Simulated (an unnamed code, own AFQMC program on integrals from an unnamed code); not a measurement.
# CrH₄ (triplet): quantum Monte Carlo beside coupled cluster at scale of all distances = 2.354, def2-SVP

How near does AFQMC come to the top of the ladder for CrH₄ (triplet)?

Program: unnamed code, Gaussian basis, and an in-house AFQMC program on its integrals; all values are calculated. Level of theory: def2-SVP, frozen cores. These are calculated values, not measurements.

To be run: PBE (unrestricted); r2SCAN (unrestricted); PBE0 (unrestricted); B3LYP (unrestricted); wB97M-V (unrestricted); B2PLYP (unrestricted); CCSD(T) on UHF; CCSDT(Q) on UHF; Phaseless AFQMC, CISD trial on UHF; Phaseless AFQMC, single-determinant trial on UHF; CCSD(T) on ROHF.

1 further run of the same task is left out (it didn't finish).

### 1 The geometry

The geometry derives from a PBE0/def2-TZVP stationary point (not a proven minimum). All distances are scaled together.

5 atoms, charge 0, spin multiplicity 3.

Atoms are counted from 1 here; the program's logs count them from 0.

No contacts short enough for the rule that draws bonds.

### 2 PBE (unrestricted)

Contents of in.yaml:

```yaml
crystal:
  periodic: [false, false, false]
  atoms:
    - {symbol: Cr, position_ang: [0.000000, 0.000000, 0.000000]}
    - {symbol: H, position_ang: [2.165457, 2.168778, 2.162346]}
    - {symbol: H, position_ang: [-2.169235, -2.158637, 2.168698]}
    - {symbol: H, position_ang: [-2.161819, 2.162266, -2.172484]}
    - {symbol: H, position_ang: [2.165597, -2.172407, -2.158560]}
basis:
  gaussian: {orbitals: def2-SVP}
magnetization: {spin_polarized: true, initial_magnetization: 2}
hamiltonian: {xc: {name: PBE}}
output: {orbitals: {seedname: orbitals}}
```

Launch:

```console
dft run in.yaml --threads 1 --pin off --events-out ev --progress --plain --max-ram 1843MiB
```

What it wrote (excerpt; [...] marks lines left out):

```text
Functional definition: PBE
  name "PBE"
  cite "Perdew, Burke & Ernzerhof, Phys. Rev. Lett. 77, 3865 (1996) doi:10.1103/PhysRevLett.77.3865"
  parent pbe
[...]
629 factors; their error is unknown
[...]
mean field -28464.49586946 eV, -1046.0509292743 hartree, gradient 4.7e-6 eV, S^2 5.692006; 18 other end points of the search recorded, 0 dependent functions left out
reference -28464.49594604 eV, -1046.0509320887 hartree; 15, 13 occupied and 36, 38 virtual orbitals, 629 factors
Total energy: -28464.49594604 eV, -1046.0509320887 hartree
```

Run time: 9 s. Hardware: 1 thread of AMD EPYC 9R45 (Zen 5), shared host; peak memory 0.35 GiB.

From the report: ⟨S²⟩ of the determinant 5.692 (pure triplet: 2.00). The determinant is far from a pure spin state, so its energy mixes those of several spin states (harmless only where they are near-degenerate, as at dissociation).

### 3 r2SCAN (unrestricted)

Changes to in.yaml since step 2:

```diff
@@ -11,3 +11,2 @@
 magnetization: {spin_polarized: true, initial_magnetization: 2}
-hamiltonian: {xc: {name: PBE}}
-output: {orbitals: {seedname: orbitals}}
+hamiltonian: {xc: {name: r2SCAN}}
```

Launched as before.

What it wrote (excerpt; [...] marks lines left out):

```text
Functional definition: r2SCAN
  name "r2SCAN"
  cite "Furness, Kaplan, Ning, Perdew & Sun, J. Phys. Chem. Lett. 11, 8208 (2020) doi:10.1021/acs.jpclett.0c02405"
  cite "Furness, Kaplan, Ning, Perdew & Sun, J. Phys. Chem. Lett. 11, 9248 (2020) doi:10.1021/acs.jpclett.0c03077"
  parent r2scan
[...]
629 factors; their error is unknown
[...]
mean field -28470.83434011 eV, -1046.2838637742 hartree, gradient 3.8e-6 eV, S^2 5.638287; 18 other end points of the search recorded, 0 dependent functions left out
reference -28470.83436855 eV, -1046.2838648194 hartree; 15, 13 occupied and 36, 38 virtual orbitals, 629 factors
Total energy: -28470.83436855 eV, -1046.2838648194 hartree
```

It took 19 s on 1 thread of AMD EPYC 9R45 (Zen 5), shared host; peak memory 0.35 GiB.

From the report: ⟨S²⟩ of the determinant 5.638 (pure triplet: 2.00). The determinant is far from a pure spin state, so its energy mixes those of several spin states (harmless only where they are near-degenerate, as at dissociation).

### 4 PBE0 (unrestricted)

Changes to in.yaml since step 3:

```diff
@@ -11,2 +11,3 @@
 magnetization: {spin_polarized: true, initial_magnetization: 2}
-hamiltonian: {xc: {name: r2SCAN}}
+hamiltonian: {xc: {name: PBE0}}
+output: {orbitals: {seedname: orbitals}}
```

The command is unchanged.

What it wrote (excerpt; [...] marks lines left out):

```text
Functional definition: PBE0
  name "PBE0"
  cite "Adamo & Barone, J. Chem. Phys. 110, 6158 (1999) doi:10.1063/1.478522"
  cite "Perdew, Burke & Ernzerhof, Phys. Rev. Lett. 77, 3865 (1996) doi:10.1103/PhysRevLett.77.3865"
  parent pbe
[...]
563 factors; integrals over basis functions are off by at most 2.1e-4 eV
[...]
mean field -28465.53196463 eV, -1046.0890050698 hartree, gradient 5.2e-6 eV, S^2 5.814479; 8 other end points of the search recorded, 0 dependent functions left out
reference -28465.53202623 eV, -1046.0890073335 hartree; 15, 13 occupied and 36, 38 virtual orbitals, 563 factors
Total energy: -28465.53202623 eV, -1046.0890073335 hartree
```

Wall time 8.5 s (1 thread of AMD EPYC 9R45 (Zen 5), shared host); peak memory 0.35 GiB.

From the report: ⟨S²⟩ of the determinant 5.814 (pure triplet: 2.00). The determinant is far from a pure spin state, so its energy mixes those of several spin states (harmless only where they are near-degenerate, as at dissociation).

### 5 B3LYP (unrestricted)

Changes to in.yaml since step 4:

```diff
@@ -11,3 +11,2 @@
 magnetization: {spin_polarized: true, initial_magnetization: 2}
-hamiltonian: {xc: {name: PBE0}}
-output: {orbitals: {seedname: orbitals}}
+hamiltonian: {xc: {name: B3LYP}}
```

The command is unchanged.

What it wrote (excerpt; [...] marks lines left out):

```text
Functional definition: B3LYP
  name "B3LYP"
  cite "Stephens, Devlin, Chabalowski & Frisch, J. Phys. Chem. 98, 11623 (1994) doi:10.1021/j100096a001"
  cite "Becke, Phys. Rev. A 38, 3098 (1988) doi:10.1103/PhysRevA.38.3098"
  cite "Lee, Yang & Parr, Phys. Rev. B 37, 785 (1988) doi:10.1103/PhysRevB.37.785"
  cite "Vosko, Wilk & Nusair, Can. J. Phys. 58, 1200 (1980) doi:10.1139/p80-159"
[...]
563 factors; integrals over basis functions are off by at most 2.1e-4 eV
[...]
mean field -28471.92434314 eV, -1046.3239206469 hartree, gradient 1.8e-6 eV, S^2 5.630299; 8 other end points of the search recorded, 0 dependent functions left out
reference -28471.92472630 eV, -1046.3239347277 hartree; 15, 13 occupied and 36, 38 virtual orbitals, 563 factors
Total energy: -28471.92472630 eV, -1046.3239347277 hartree
```

Run time: 7.5 s. Hardware: 1 thread of AMD EPYC 9R45 (Zen 5), shared host; peak memory 0.35 GiB.

From the report: ⟨S²⟩ of the determinant 5.630 (pure triplet: 2.00). The determinant is far from a pure spin state, so its energy mixes those of several spin states (harmless only where they are near-degenerate, as at dissociation).

### 6 wB97M-V (unrestricted)

Changes to in.yaml since step 5:

```diff
@@ -11,2 +11,3 @@
 magnetization: {spin_polarized: true, initial_magnetization: 2}
-hamiltonian: {xc: {name: B3LYP}}
+hamiltonian: {xc: {name: wB97M-V}}
+output: {orbitals: {seedname: orbitals}}
```

The command is unchanged.

What it wrote (excerpt; [...] marks lines left out):

```text
Functional definition: wB97M-V
  name "wB97M-V"
  cite "Mardirossian & Head-Gordon, J. Chem. Phys. 144, 214110 (2016) doi:10.1063/1.4952647"
  cite "Becke, J. Chem. Phys. 107, 8554 (1997) doi:10.1063/1.475007"
  cite "Vydrov & Van Voorhis, J. Chem. Phys. 133, 244103 (2010) doi:10.1063/1.3521275"
  # Of w^i u^j: cxij and so on, Table III.
[...]
  gx(w, u) = 1 - cx + cx01*u + cx10*w
  gss(w, u) = css00 + css04*u^4 + css10*w + css20*w^2 + css43*w^4*u^3
  gos(w, u) = cos00 + cos10*w + (cos20 + cos21*u)*w^2 + (cos60 + cos61*u)*w^6
[...]
      + integral(e_c_pw_mod_opposite_spin*gos(b97_w_opposite, b97_u_opposite)) + vv10(b, c)
563 factors; integrals over basis functions are off by at most 2.1e-4 eV
139 factors; integrals over basis functions are off by at most 1.2e-4 eV
[...]
mean field -28468.10319976 eV, -1046.1834962176 hartree, gradient 4.7e-5 eV, S^2 5.832975; 7 other end points of the search recorded, 0 dependent functions left out
reference -28468.10327999 eV, -1046.1834991663 hartree; 15, 13 occupied and 36, 38 virtual orbitals, 563 factors
Total energy: -28468.10327999 eV, -1046.1834991663 hartree
```

Wall time 28 s (1 thread of AMD EPYC 9R45 (Zen 5), shared host); peak memory 0.35 GiB.

From the report: ⟨S²⟩ of the determinant 5.833 (pure triplet: 2.00). The determinant is far from a pure spin state, so its energy mixes those of several spin states (harmless only where they are near-degenerate, as at dissociation).

### 7 B2PLYP (unrestricted)

Changes to in.yaml since step 6:

```diff
@@ -11,3 +11,3 @@
 magnetization: {spin_polarized: true, initial_magnetization: 2}
-hamiltonian: {xc: {name: wB97M-V}}
-output: {orbitals: {seedname: orbitals}}
+hamiltonian: {xc: {name: B2PLYP}}
+correlation: {electrons: outside_noble_gas}
```

The command is unchanged.

What it wrote (excerpt; [...] marks lines left out):

```text
Functional definition: B2PLYP
  name "B2PLYP"
  cite "Grimme, J. Chem. Phys. 124, 034108 (2006) doi:10.1063/1.2148954"
  cite "Becke, Phys. Rev. A 38, 3098 (1988) doi:10.1103/PhysRevA.38.3098"
  cite "Lee, Yang & Parr, Phys. Rev. B 37, 785 (1988) doi:10.1103/PhysRevB.37.785"
[...]
563 factors; integrals over basis functions are off by at most 2.1e-4 eV
[...]
mean field -28462.66966261 eV, -1045.9838174106 hartree, gradient 3.4e-6 eV, S^2 5.801896; 8 other end points of the search recorded, 0 dependent functions left out
9 core orbitals not correlated: weight in the atoms' cores, before any rotation towards them, 1.000 or more for the frozen orbitals, at most 0.000 for the correlated occupied ones
reference -28462.66990885 eV, -1045.9838264596 hartree; 6, 4 occupied and 36, 38 virtual orbitals, 563 factors
second order -1.92633457 eV of doubles, -0.00000000 eV of singles
Total energy: -28463.19001918 eV, -1046.0029401618 hartree
```

Run time: 5 s. Hardware: 1 thread of AMD EPYC 9R45 (Zen 5), shared host; peak memory 0.35 GiB.

From the report: ⟨S²⟩ of the determinant 5.802 (pure triplet: 2.00). The determinant is far from a pure spin state, so its energy mixes those of several spin states (harmless only where they are near-degenerate, as at dissociation).

### 8 CCSD(T) on UHF

Changes to in.yaml since step 7:

```diff
@@ -11,3 +11,2 @@
 magnetization: {spin_polarized: true, initial_magnetization: 2}
-hamiltonian: {xc: {name: B2PLYP}}
-correlation: {electrons: outside_noble_gas}
+correlation: {method: ccsd_t, electrons: outside_noble_gas, hamiltonian_folder: ham}
```

Same command.

What it wrote (excerpt; [...] marks lines left out):

```text
Functional definition: HF
  name "HF"
  cite "Fock, Z. Phys. 61, 126 (1930) doi:10.1007/BF01340294"
  parent pbe
[...]
563 factors; integrals over basis functions are off by at most 2.1e-4 eV
[...]
mean field -28441.28106791 eV, -1045.1978010530 hartree, gradient 2.2e-6 eV, S^2 5.902918; 11 other end points of the search recorded, 0 dependent functions left out
determinant -28441.28106791 eV, -1045.1978010530 hartree, with singles and doubles -28442.95057779 eV, -1045.2591544095 hartree
determinant -28440.13788742 eV, -1045.1557899449 hartree, with singles and doubles -28442.02074793 eV, -1045.2249837925 hartree
determinant -28439.88622581 eV, -1045.1465415511 hartree, with singles and doubles -28441.66150855 eV, -1045.2117819886 hartree
determinant -28438.39784241 eV, -1045.0918444703 hartree, with singles and doubles -28439.49742643 eV, -1045.1322534375 hartree
[...]
determinant -28438.17353751 eV, -1045.0836014173 hartree, with singles and doubles -28439.28419100 eV, -1045.1244171802 hartree
determinant -28438.17330880 eV, -1045.0835930122 hartree, with singles and doubles -28439.28350165 eV, -1045.1243918468 hartree
determinant -28439.07637051 eV, -1045.1167799179 hartree, with singles and doubles -28442.14524723 eV, -1045.2295590572 hartree
9 core orbitals not correlated: weight in the atoms' cores, before any rotation towards them, 1.000 or more for the frozen orbitals, at most 0.000 for the correlated occupied ones
reference -28441.28106791 eV, -1045.1978010530 hartree; 6, 4 occupied and 36, 38 virtual orbitals, 563 factors
second order -1.51638308 eV of doubles, -0.00000000 eV of singles
cycle   1  -1.67586642 eV  change   -4.0e-2 eV  update   1.8e-2
[...]
cycle  29  -1.69896260 eV  change    3.8e-6 eV  update   3.9e-6
perturbative correction -0.04346467 eV, -0.0015972973 hartree
Total energy: -28443.02349518 eV, -1045.2618340742 hartree
```

Run time: 3.5 s. Hardware: 1 thread of AMD EPYC 9R45 (Zen 5), shared host; peak memory 0.35 GiB.

From the report: ⟨S²⟩ of the determinant 5.903 (pure triplet: 2.00); correlation -1.7424 eV; T1 0.018; largest double amplitude 0.05. The determinant is far from a pure spin state, so its energy mixes those of several spin states (harmless only where they are near-degenerate, as at dissociation).

This run also writes the integrals to the folder ham.

### 9 CCSDT(Q) on UHF

Changes to in.yaml since step 8:

```diff
@@ -11,2 +11,2 @@
 magnetization: {spin_polarized: true, initial_magnetization: 2}
-correlation: {method: ccsd_t, electrons: outside_noble_gas, hamiltonian_folder: ham}
+correlation: {method: ccsdt_q, electrons: outside_noble_gas}
```

Launched as before.

What it wrote (excerpt; [...] marks lines left out):

```text
Functional definition: HF
  name "HF"
  cite "Fock, Z. Phys. 61, 126 (1930) doi:10.1007/BF01340294"
  parent pbe
[...]
882 factors; integrals over basis functions are off by at most 2.6e-7 eV
[...]
mean field -28441.28105948 eV, -1045.1978007431 hartree, gradient 1.7e-6 eV, S^2 5.902917; 11 other end points of the search recorded, 0 dependent functions left out
determinant -28441.28105948 eV, -1045.1978007431 hartree, with singles and doubles -28442.95055852 eV, -1045.2591537015 hartree
determinant -28440.13797037 eV, -1045.1557929933 hartree, with singles and doubles -28442.02081118 eV, -1045.2249861169 hartree
determinant -28439.88624689 eV, -1045.1465423258 hartree, with singles and doubles -28441.66158474 eV, -1045.2117847887 hartree
determinant -28438.39801647 eV, -1045.0918508668 hartree, with singles and doubles -28439.49757481 eV, -1045.1322588904 hartree
[...]
determinant -28438.17371612 eV, -1045.0836079810 hartree, with singles and doubles -28439.28434584 eV, -1045.1244228704 hartree
determinant -28438.17348533 eV, -1045.0835994995 hartree, with singles and doubles -28439.28365516 eV, -1045.1243974883 hartree
determinant -28439.07639700 eV, -1045.1167808913 hartree, with singles and doubles -28442.14527310 eV, -1045.2295600078 hartree
9 core orbitals not correlated: weight in the atoms' cores, before any rotation towards them, 1.000 or more for the frozen orbitals, at most 0.000 for the correlated occupied ones
reference -28441.28105948 eV, -1045.1978007431 hartree; 6, 4 occupied and 36, 38 virtual orbitals, 882 factors
second order -1.51637651 eV of doubles, -0.00000000 eV of singles
cycle   1  -1.63776540 eV  change   -1.2e-1 eV  update   3.9e-2
[...]
cycle  74  -1.76652472 eV  change   -3.5e-7 eV  update   3.3e-7
perturbative correction -0.00008594 eV, -0.0000031581 hartree
Total energy: -28443.04767013 eV, -1045.2627224872 hartree
```

It took 50 s on 1 thread of AMD EPYC 9R45 (Zen 5), shared host; peak memory 0.43 GiB.

From the report: ⟨S²⟩ of the determinant 5.903 (pure triplet: 2.00); correlation -1.7666 eV; T1 0.024; largest double amplitude 0.11. The determinant is far from a pure spin state, so its energy mixes those of several spin states (harmless only where they are near-degenerate, as at dissociation).

### 10 Phaseless AFQMC, CISD trial on UHF

It reads the integrals that the CCSD(T) run on this determinant wrote.

Launch:

```console
afqmc ham --method phaseless --trial cisd --walkers 60 --populations 1 --least-time 40 --time-step 0.005 --steps-per-block 50 --equilibration-blocks 40 --max-blocks 300 --target-error 0.00076 --factor-cut 1e-05 --start spin_pure --seed 7725 --release-times 0.24,0.6,1.2,2,3,4.2 --release-step 0.04 --release-every 4 --taylor-order 6
```

What it wrote:

```text
orbitals 42  electrons 6 4  factors 269 of 563
reference energy -1045.19780105 Eh
CCSD correlation -0.06243547 Eh in 30 cycles, weight of the determinant in the CISD state 0.9524
energy of the start -1045.249895 Eh
 block  time / (1/Eh)  mean weight  energy / Eh
     1     0.250  0.9999  -1045.254093
     2     0.500  0.9984  -1045.255810
     3     0.750  1.0029  -1045.258902
     4     1.000  1.0010  -1045.259328
     5     1.250  0.9993  -1045.260819
     6     1.500  0.9999  -1045.262438
     7     1.750  0.9995  -1045.260818
     8     2.000  1.0015  -1045.262510
     9     2.250  0.9995  -1045.260230
    10     2.500  0.9995  -1045.263921
    11     2.750  1.0013  -1045.262665
    16     4.000  1.0031  -1045.260298
    21     5.250  0.9999  -1045.264670
    26     6.500  0.9995  -1045.261735
    31     7.750  1.0010  -1045.260969
    36     9.000  1.0019  -1045.262159
    41    10.250  1.0014  -1045.258960
    46    11.500  1.0009  -1045.258773
    51    12.750  1.0020  -1045.257586
    56    14.000  1.0008  -1045.259441
    61    15.250  1.0006  -1045.264469
    66    16.500  1.0013  -1045.255658
    71    17.750  0.9990  -1045.264365
    76    19.000  0.9994  -1045.255718
    81    20.250  0.9996  -1045.257781
    86    21.500  0.9987  -1045.259580
    91    22.750  0.9995  -1045.258682
    96    24.000  0.9992  -1045.254637
   101    25.250  0.9990  -1045.253926
   106    26.500  1.0021  -1045.257716
   111    27.750  1.0001  -1045.257722
   116    29.000  1.0006  -1045.257281
   121    30.250  1.0008  -1045.263751
   126    31.500  1.0001  -1045.249971
   131    32.750  1.0006  -1045.249761
   136    34.000  1.0020  -1045.251713
   141    35.250  1.0011  -1045.257213
   146    36.500  1.0017  -1045.254300
   151    37.750  1.0028  -1045.253286
   156    39.000  0.9928  -1045.262282
   161    40.250  0.9995  -1045.266408
   166    41.500  0.9967  -1045.258529
   171    42.750  1.0019  -1045.254786
   176    44.000  1.0049  -1045.255839
   181    45.250  1.0021  -1045.258679
   186    46.500  0.9976  -1045.251239
   191    47.750  1.0044  -1045.252521
   196    49.000  0.9951  -1045.255134
blocks merged  error / Eh  count
     1  0.000380  160
     2  0.000459  80
     4  0.000556  40
     8  0.000651  20
    16  0.000783  10
released: time / (1/Eh)  energy / Eh  error  mean overlap
  0.24  -1045.259781  0.001254  1.0032
  0.60  -1045.260708  0.001083  1.0210
  1.20  -1045.260401  0.001811  1.0285
  2.00  -1045.257096  0.006393  1.0469
  3.00  -1045.252853  0.009138  1.1715
  4.20  -1045.275493  0.025251  1.4012
energy -1045.257358 +/- 0.000651 Eh
```

Energy -28442.9017 ± 0.0177 eV. Caveats: constraint bias not in the error. The error still grows with block length (0.0151 to 0.0213 eV), so the bar may be too small.

### 11 Phaseless AFQMC, single-determinant trial on UHF

It reads the integrals that the CCSD(T) run on this determinant wrote.

Launch:

```console
afqmc ham --method phaseless --trial hf --walkers 120 --populations 1 --least-time 40 --time-step 0.005 --steps-per-block 20 --equilibration-blocks 160 --max-blocks 600 --target-error 0.00228 --factor-cut 1e-05 --start spin_pure --seed 175 --taylor-order 6
```

What it wrote:

```text
orbitals 42  electrons 6 4  factors 269 of 563
reference energy -1045.19780105 Eh
CCSD correlation -0.06243547 Eh in 30 cycles, weight of the determinant in the CISD state 0.9524
energy of the start -1045.199372 Eh
 block  time / (1/Eh)  mean weight  energy / Eh
     1     0.100  1.0004  -1045.218982
     2     0.200  0.9987  -1045.233067
     3     0.300  1.0007  -1045.243691
     4     0.400  0.9991  -1045.250880
     5     0.500  1.0008  -1045.254204
     6     0.600  1.0006  -1045.255281
     7     0.700  0.9998  -1045.250860
     8     0.800  1.0001  -1045.248975
     9     0.900  1.0003  -1045.249068
    10     1.000  1.0005  -1045.258372
    15     1.500  1.0007  -1045.279856
    29     2.900  0.9997  -1045.280715
    43     4.300  1.0021  -1045.255085
    57     5.700  0.9999  -1045.282943
    71     7.100  1.0006  -1045.267541
    85     8.500  0.9991  -1045.265788
    99     9.900  1.0000  -1045.255789
   113    11.300  0.9985  -1045.268345
   127    12.700  1.0011  -1045.247885
   141    14.100  0.9996  -1045.261383
   155    15.500  0.9904  -1045.254997
   169    16.900  0.9987  -1045.249475
   183    18.300  1.0026  -1045.269722
   197    19.700  0.9988  -1045.283095
   211    21.100  1.0013  -1045.255932
   225    22.500  0.9987  -1045.254914
   239    23.900  1.0028  -1045.258502
   253    25.300  1.0004  -1045.252036
   267    26.700  0.9991  -1045.255721
   281    28.100  0.9981  -1045.259549
   295    29.500  1.0030  -1045.249365
   309    30.900  1.0021  -1045.250417
   323    32.300  0.9959  -1045.238123
   337    33.700  0.9998  -1045.260668
   351    35.100  0.9987  -1045.239187
   365    36.500  0.9996  -1045.240452
   379    37.900  0.9997  -1045.247427
   393    39.300  0.9983  -1045.252489
   407    40.700  0.9968  -1045.266380
   421    42.100  1.0001  -1045.282773
   435    43.500  0.9999  -1045.244228
   449    44.900  0.9984  -1045.239134
   463    46.300  1.0003  -1045.268743
   477    47.700  1.0014  -1045.260629
   491    49.100  1.0019  -1045.263992
   505    50.500  0.9984  -1045.254504
   519    51.900  1.0014  -1045.247450
   533    53.300  0.9996  -1045.265313
   547    54.700  0.9989  -1045.287794
blocks merged  error / Eh  count
     1  0.000667  400
     2  0.000867  200
     4  0.001152  100
     8  0.001497  50
    16  0.001754  25
    32  0.002281  12
energy -1045.260765 +/- 0.001754 Eh
```

Energy -28442.9944 ± 0.0477 eV. Caveats: constraint bias not in the error. The error still grows with block length (0.0407 to 0.0621 eV), so the bar may be too small.

[end of part 1 of 2]
